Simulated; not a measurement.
# Ni5Pt: one candidate of a structure search

Aim: relax a trial structure of Ni5Pt and see where it ends.

Program: an electronic-structure code. Level of theory: DFT PBE, scalar-relativistic, plane waves, PAW. These are calculated values, not measurements.

### 1 Starting point

The structure is hexagonal, space group P-6m2 (No. 187). Conventional cell: a = 2.454 Å, b = 2.454 Å, c = 12.719 Å, α = 90.00°, β = 90.00°, γ = 120.00°. Around Ni (site symmetry -6m2) lie 12 Ni at 2.45 to 2.55 Å. Ni (site symmetry 3m) is surrounded by 9 Ni at 2.45 to 2.55 Å and 3 Pt at 2.55 Å. Around Ni (site symmetry 3m) lie 12 Ni at 2.45 to 2.55 Å. Around Pt (site symmetry -6m2) lie 6 Pt at 2.45 Å and 6 Ni at 2.55 Å.

As a file:

```
CELL_PARAMETERS angstrom
2.45414 0.00000 0.00000
-1.22707 2.12534 0.00000
0.00000 0.00000 12.71902
ATOMIC_POSITIONS crystal
Ni 0.33333 0.66667 0.00000
Ni 0.33333 0.66667 0.33333
Ni 0.33333 0.66667 0.66667
Ni 0.66667 0.33333 0.16667
Ni 0.66667 0.33333 0.83333
Pt 0.66667 0.33333 0.50000
```

The start is an ordering of an alloy on its end members' structure types: elements ordered on the sites of the Pb type, Ni/Pt on Pb (P-6m2, No. 187).

### 2 A first look at the guess

input.yaml reads:

```yaml
crystal:
  lattice:
    - [2.45413501, 0.0, 0.0]
    - [-1.2270675, 2.12534326, 0.0]
    - [0.0, 0.0, 12.7190169]
  atoms:
    - { symbol: Ni, position: [0.33333333, 0.66666667, 0.0], spin: 2.0 }
    - { symbol: Ni, position: [0.33333333, 0.66666667, 0.33333333], spin: -2.0 }
    - { symbol: Ni, position: [0.33333333, 0.66666667, 0.66666667], spin: 2.0 }
    - { symbol: Ni, position: [0.66666667, 0.33333333, 0.16666667], spin: 2.0 }
    - { symbol: Ni, position: [0.66666667, 0.33333333, 0.83333333], spin: -2.0 }
    - { symbol: Pt, position: [0.66666667, 0.33333333, 0.5] }
basis:
  ecutwfc: 420
kpoints:
  mp_grid: { grid: [12, 12, 2] }
hamiltonian:
  xc: pbe
scf:
  occupations: { method: gaussian, width: 0.1 }
  lower_state_search: "off"
output:
  forces: true
  stress: true
  eigenvalues: true
  populations: true
magnetization:
  spin_polarized: true
```

Started as:

```sh
> dft run input.yaml --threads 4 --pin off --max-ram 8192MiB --backend cpu --events-out ev --progress --plain --runs-dir out
```

Output (excerpt; [...] marks lines left out):

```text
[...]
SCF converged after 52 iterations
Magnetization: 3.6951 μB (55.8476 up, 52.1524 down)
Absolute magnetization: 4.1128 μB (∫|ρ↑−ρ↓|, with the PAW one-centre terms)
Spin contamination: 0.0368 ħ² per cell (⟨S²⟩ above its minimum at these occupations)
Per-site moments (μB) at R_I (Å): [(0.75568401392762, 1.0123306909160599), (0.7279274149115565, 1.0123306909160599), (0.7279026590890084, 1.0123306909160599), (0.7366182898805648, 1.0123306909160599), (0.736638315650833, 1.0123306909160599), (0.18947730489326392, 1.0123306909160599)]
Free energy (F): -41720.290187 eV
[...]
E sigma→0 (E₀):  -41720.265894 eV
Entropy (-TS):   -0.048585 eV (-8.097 meV/atom)
Fermi energy:    20.585785 eV
[...]
--- Forces (eV/Å), atoms counted from 1 ---
  atom   1  Ni     0.00000000    -0.00000000     0.00000488
  atom   2  Ni    -0.00000000     0.00000000    -1.74472616
  atom   3  Ni     0.00000000    -0.00000000     1.74472884
  atom   4  Ni    -0.00000000     0.00000000    -0.05788920
  atom   5  Ni    -0.00000000     0.00000000     0.05786313
  atom   6  Pt    -0.00000000     0.00000000     0.00000163
[...]
--- Stress (GPa, compression-positive) ---
       35.696074      -0.000000       0.000000
       -0.000000      35.696074      -0.000000
        0.000000      -0.000000       9.131779
  P = ⅓ Tr σ = 26.8413 GPa (268.413 kbar)
--- Band table (eV; the first three rows and the last of 76) ---
[...]
--- Löwdin populations: 6 sites ---
  site symbol       q [e]    m [muB]
     0     Ni     17.7774     0.7490
     1     Ni     17.7447     0.7111
     2     Ni     17.7447     0.7111
     3     Ni     17.7730     0.7280
     4     Ni     17.7729     0.7281
     5     Pt     17.9270     0.2199
  spilling = 0.011670 (of n_electrons = 108.000000)
```

It took 35 s on 4 threads of Arm Neoverse V2, shared host; peak memory 0.57 GiB.

Per atom:

| atom | moment in the atom's sphere (μB) | Löwdin electrons |
| --- | --- | --- |
| Ni1 | 0.76 | 17.78 |
| Ni2 | 0.73 | 17.74 |
| Ni3 | 0.73 | 17.74 |
| Ni4 | 0.74 | 17.77 |
| Ni5 | 0.74 | 17.77 |
| Pt6 | 0.19 | 17.93 |

The Löwdin counts miss 1.26 of the 108 electrons, which the atomic orbitals do not span, so they are no charges.

The probe gives pressure 26.8 GPa, largest force 1.74 eV/Å, gap on this mesh none (metal). A cheap, loose relaxation comes first.

### 3 Rough relaxation on the coarse mesh

input.yaml: that of step 2 with these lines changed.

```diff
@@ -28 +28,6 @@
   spin_polarized: true
+relax:
+  adjacent_minimum: "off"
+  f_tol: 0.04
+  max_steps: 70
+  cell: { stress_tol: 0.4 }
```

Started as:

```sh
> dft run input.yaml --threads 4 --pin off --max-ram 8192MiB --backend cpu --events-out ev --progress --plain --runs-dir out
```

Output:

```text
Warning: RAYON_NUM_THREADS=4 ignored (pool sized by the plan → 4); use --threads N
Engine: dft, aarch64-unknown-linux-gnu
Pseudopotentials: kind: paw
Pseudopotential: Ni, paw, valence charge 18, recommended cutoff 420 eV (normal), Ni.paw
Pseudopotential: Pt, paw, valence charge 18, recommended cutoff 420 eV (normal), Pt.paw
Functional definition: PBE
  parameter kappa = 0.804
  parameter beta = 0.06672455060314922
  exchange = pbe_x(kappa = kappa, mu = beta*pi^2/3)
  correlation = pbe_c(beta = beta)
Crystal: 6 atoms, lattice volume = 66.341 Å³
Basis set: ecut = 420 eV, 1261 PW (Γ), exchange–correlation on 36×36×180 points (8 copies of the dense FFT grid, shifted against one another)
Bands: 71, of which v1, the nominal top of the filled ones, is band 54 counted from 1 (53 counted from 0)
Symmetry: 6 space group operations
Space group: P3m1 (ITA 156), of the structure as read, at distance tolerance 4.0e-5 Å
Magnetic group: BNS 156.49 (UNI 1279), of the structure as read, at distance tolerance 4.0e-5 Å
k-points: 38 of 288 (time reversal used)
Non-local potential: Ni, projectors of the file, l = 0: 3, l = 1: 2, l = 2: 3, l = 3: 1
Non-local potential: Pt, projectors of the file, l = 0: 3, l = 1: 2, l = 2: 2, l = 3: 1
PAW form: soft (Blöchl's): semilocal exchange-correlation on the pseudo side does not see the compensation charge
PAW one-centre angular grid: Ni, 590 points (default); XC on 64 Gauss nodes
PAW one-centre angular grid: Pt, 590 points (default); XC on 64 Gauss nodes
Initial density: superposition of atomic densities (chi_scale 0.1, normalization cell)
Starting moments: Σ|m| = 10 μB on 5 of 6 sites
Initial wavefunctions: pseudopotential atomic-orbital guess
Functional: x = pbe(κ = 0.804, μ = 0.2195149727645171), c = pbe(β = 0.06672455060314922)
SCF iter   1: F=—  HF=-41726.015464 eV  |F-HF|=—  |Δ(HF+E_count)|=         —  Δρ=2.56e-1 (↑2.16e-1 ↓2.56e-1)  dr2=2.89e2  dr2_m=2.21e1  M=0.246 μB ∫|m|=2.481 μB  β_m=0.30  ethr=3.10e-3  ⟨swp⟩=5.0  Hψ=17047  notcnv=0  defer=294
preconditioner: auto → Kerker (q_TF=auto, 2.959 Å⁻¹)  [metal: Δε(μ)=0.033 eV  Ē_g=12.030 eV  σ=0.100 eV  W_gap=0.18  n_scr=16 (ndim 8)  ℏωp=35.3 eV  f_vac=0.000  D(μ)=5.01/eV (n_scr^D=68)]
spin=Collinear: Kerker preconditioning applied to the charge; magnetization (m = ρ↑ − ρ↓) channel mixes plain (no charge-response kernel on spin).
SCF iter   2: F=—  HF=-41720.039739 eV  |F-HF|=—  |Δ(HF+E_count)|=    5.98e0  Δρ=1.51e-1 (↑1.51e-1 ↓1.35e-1)  dr2=2.15e1  dr2_m=8.13e0  M=1.706 μB ∫|m|=5.474 μB  β_m=0.30  ethr=3.10e-3  ⟨swp⟩=3.0  Hψ=10377  notcnv=0  defer=793
SCF iter   3: F=—  HF=-41719.988123 eV  |F-HF|=—  |Δ(HF+E_count)|=   5.16e-2  Δρ=2.32e-1 (↑1.46e-1 ↓2.32e-1)  dr2=1.03e2  dr2_m=1.49e1  M=0.076 μB ∫|m|=4.793 μB  β_m=0.30  ethr=3.10e-3  ⟨swp⟩=2.8  Hψ=10411  notcnv=0  defer=747
SCF iter   4: F=—  HF=-41718.709594 eV  |F-HF|=—  |Δ(HF+E_count)|=    1.28e0  Δρ=1.38e-1 (↑1.22e-1 ↓1.38e-1)  dr2=1.26e1  dr2_m=1.00e1  M=0.690 μB ∫|m|=4.899 μB  β_m=0.30  ethr=3.10e-3  ⟨swp⟩=2.2  Hψ=7365  notcnv=0  defer=742
SCF iter   5: F=—  HF=-41718.565031 eV  |F-HF|=—  |Δ(HF+E_count)|=   1.45e-1  Δρ=1.37e-1 (↑1.37e-1 ↓1.13e-1)  dr2=1.37e0  dr2_m=9.30e0  M=1.427 μB ∫|m|=5.234 μB  β_m=0.30  ethr=3.10e-3  ⟨swp⟩=2.0  Hψ=5459  notcnv=0  defer=741
SCF iter   6: F=—  HF=-41719.206558 eV  |F-HF|=—  |Δ(HF+E_count)|=   6.42e-1  Δρ=1.33e-1 (↑7.90e-2 ↓1.33e-1)  dr2=4.15e0  dr2_m=6.40e0  M=0.102 μB ∫|m|=4.811 μB  β_m=0.30  ethr=1.27e-3  ⟨swp⟩=2.1  Hψ=6386  notcnv=0  defer=737
SCF iter   7: F=—  HF=-41719.542383 eV  |F-HF|=—  |Δ(HF+E_count)|=   3.36e-1  Δρ=9.63e-2 (↑8.37e-2 ↓9.63e-2)  dr2=1.27e1  dr2_m=4.10e0  M=0.788 μB ∫|m|=4.436 μB  β_m=0.30  ethr=1.27e-3  ⟨swp⟩=2.0  Hψ=5852  notcnv=0  defer=739
SCF iter   8: F=—  HF=-41719.466187 eV  |F-HF|=—  |Δ(HF+E_count)|=   7.62e-2  Δρ=9.49e-2 (↑6.70e-2 ↓9.49e-2)  dr2=5.00e0  dr2_m=3.71e0  M=0.431 μB ∫|m|=4.523 μB  β_m=0.30  ethr=1.27e-3  ⟨swp⟩=2.0  Hψ=6068  notcnv=0  defer=742
[... 50 lines left out ...]
SCF 1 converged in 56 iterations: F = -41720.290187 eV  dr2 = 9.42e-8
relax step   1: F+E_penalty+E_count = -41720.29018673 eV  Δ(F+E_penalty+E_count) = +0.000e0 eV  max|allowed force component| = 1.745e0 eV/Å  Δτ_max = 0.0000 Å  P = +26.841 GPa  Ω = 66.341 Å³  (56 SCF iters, dr2 threshold 1.00e-7 eV, accepted)
[... 37 lines left out ...]
relax step   2: F+E_penalty+E_count = -41721.13513809 eV  Δ(F+E_penalty+E_count) = -8.450e-1 eV  max|allowed force component| = 4.540e-1 eV/Å  Δτ_max = 0.1159 Å  P = +5.104 GPa  Ω = 70.915 Å³  energy of the carried Pulay correction = -2.183e-3 eV  (25 SCF iters, dr2 threshold 6.00e-7 eV, accepted)
[... 86 lines left out ...]
relax step   5: F+E_penalty+E_count = -41721.27876149 eV  Δ(F+E_penalty+E_count) = -2.038e-4 eV  max|allowed force component| = 3.254e-3 eV/Å  Δτ_max = 0.0022 Å  P = -0.125 GPa  Ω = 72.125 Å³  energy of the carried Pulay correction = -2.736e-3 eV  (17 SCF iters, dr2 threshold 6.00e-7 eV, accepted)
[... 23 lines left out ...]
relax step   6: F+E_penalty+E_count = -41721.28344251 eV  Δ(F+E_penalty+E_count) = -4.681e-3 eV  max|allowed force component| = 3.597e-3 eV/Å  Δτ_max = 0.0000 Å  P = +0.029 GPa  Ω = 72.125 Å³  stress off target by 7.72e-2 GPa  SCF on the basis re-selected at this cell (its energy is not comparable with the rows above)  (17 SCF iters)
[... 1 line left out ...]
SCF converged after 17 iterations
Magnetization: 3.7801 μB (55.8900 up, 52.1100 down)
Absolute magnetization: 4.2541 μB (∫|ρ↑−ρ↓|, with the PAW one-centre terms)
Spin contamination: 0.0469 ħ² per cell (⟨S²⟩ above its minimum at these occupations)
Per-site moments (μB) at R_I (Å): [(0.7388907616230497, 1.0223351976062267), (0.7791312829540689, 1.0196392135486865), (0.7791316404048824, 1.0196394309850296), (0.7647977839992627, 1.0196392135486865), (0.7647988950856106, 1.0196394309850296), (0.16244157847076143, 1.0714225560307218)]
Free energy (F): -41721.283443 eV
Harris-Foulkes:  -41721.283443 eV  (|F-HF|=7.28e-11)
Internal energy: -41721.220257 eV  (E = F + TS)
E sigma→0 (E₀):  -41721.251850 eV
Entropy (-TS):   -0.063186 eV (-10.531 meV/atom)
Fermi energy:    18.533319 eV
--- Per-component energies (eV) ---
  E_band       = -1605.870843
  E_kinetic    = 2046.484996
  E_local      = -19528.353152  (includes V_loc(G=0)·N_el)
  E_nonlocal   = 3383.371362
  E_hartree    = 8131.866586
  E_xc         = -684.256335
  E_vxc        = -847.510813  (∫ρ·V_xc dr)
  E_paw        = -17607.498180  (= ΣΔE_a)
  E_vpaw       = -2923.599225  (= ΣTr[D̂ρ^β])
  E_aug_tail   = 0.003076  (compensation charges beyond the density's cutoff)
  E_ewald      = -17462.838611
  E_smearing   = -0.063186  (= −TS)
  E_closure    = 0.000000  (closes the sum)
  Σ components = -41721.283443   (vs F -41721.283443, Δ=0.00e0)
--- Forces (eV/Å), atoms counted from 1 ---
  atom   1  Ni    -0.00000000     0.00000000    -0.00001907
  atom   2  Ni    -0.00000000     0.00000000    -0.00357870
  atom   3  Ni    -0.00000000     0.00000000     0.00359721
  atom   4  Ni     0.00000000    -0.00000000    -0.00077331
  atom   5  Ni     0.00000000    -0.00000000     0.00078890
  atom   6  Pt     0.00000000    -0.00000000    -0.00001513
  max |Σ_I F_I| component: 1.03e-7 eV/Å
--- Stress (GPa, compression-positive) ---
        0.077214       0.000000       0.000000
        0.000000       0.077214      -0.000000
        0.000000      -0.000000      -0.066185
  P = ⅓ Tr σ = 0.0294 GPa (0.294 kbar)
--- Band table (eV; the first three rows and the last of 76) ---
[... 4 lines left out ...]
--- Relaxed structure (5 steps of the walk, 5 accepted, 1 SCFs on fresh bases) ---
  F+E_penalty+E_count = -41721.28344251 eV   max|allowed force component| = 3.597e-3 eV/Å   (the final SCF, on the basis selected at the relaxed cell)
  cell:  # Å, volume = 72.1252 Å³
    - [2.5973880146199315, -3.0552571070021178e-9, 5.496411441973249e-18]
    - [-1.2986940046640356, 2.249404005673716, -9.827609318460142e-18]
    - [2.8486187459779395e-17, -4.2366358273036967e-17, 12.34476538205877]
  atoms:
    - { symbol: Ni, position: [0.33333333333333326, 0.6666666666666665, 1.3448509030150695e-7] }
    - { symbol: Ni, position: [0.33333333333333326, 0.6666666666666665, 0.3190200951201053] }
    - { symbol: Ni, position: [0.33333333333333326, 0.6666666666666665, 0.680979776773504] }
    - { symbol: Ni, position: [0.6666666666666666, 0.33333333333333337, 0.15984285569409465] }
    - { symbol: Ni, position: [0.6666666666666666, 0.33333333333333337, 0.8401570699130925] }
    - { symbol: Pt, position: [0.6666666666666666, 0.33333333333333337, 0.5000000680141133] }
--- Löwdin populations: 6 sites ---
  site symbol       q [e]    m [muB]
     0     Ni     17.7868     0.7331
     1     Ni     17.7310     0.7609
     2     Ni     17.7310     0.7609
     3     Ni     17.7694     0.7561
     4     Ni     17.7694     0.7561
     5     Pt     17.9746     0.1835
  spilling = 0.011461 (of n_electrons = 108.000000)
```

It took 1.9 min on 4 threads of Arm Neoverse V2, shared host; peak memory 0.61 GiB.

The steps of the relaxation:

```
step  energy from step 1 (eV/cell)  largest force component (eV/Å)  pressure (GPa)  volume (Å³)
   1                        0.0000                          1.7447           26.84        66.34
   2                       -0.8450                          0.4540            5.10        70.91
   3                       -0.9626                          0.1814            0.46        72.10
   4                       -0.9884                          0.0111            0.52        71.90
   5                       -0.9886                          0.0033           -0.12        72.13
   6                       -0.9933                          0.0036            0.03        72.13
```

Step 1 is the start. Step 6 repeats the geometry before it on a plane-wave basis chosen anew for that cell, so its energy need not be comparable with the rows above.

|  | before | after | change |
| --- | --- | --- | --- |
| a (Å) | 2.454 | 2.597 | +5.8 % |
| b (Å) | 2.454 | 2.597 | +5.8 % |
| c (Å) | 12.719 | 12.345 | -2.9 % |
| volume (Å³/atom) | 11.06 | 12.02 | +8.7 % |
| shortest distance (Å) | 2.454 | 2.472 | +0.7 % |
| space group (0.01 Å) | P-6m2 | P-6m2 | same |

By site:

| atom | moment in the atom's sphere (μB) | Löwdin electrons |
| --- | --- | --- |
| Ni1 | 0.74 | 17.79 |
| Ni2 | 0.78 | 17.73 |
| Ni3 | 0.78 | 17.73 |
| Ni4 | 0.76 | 17.77 |
| Ni5 | 0.76 | 17.77 |
| Pt6 | 0.16 | 17.97 |

The Löwdin counts miss 1.24 of the 108 electrons, which the atomic orbitals do not span, so they are no charges.

(Continued in part 2 of 2.)
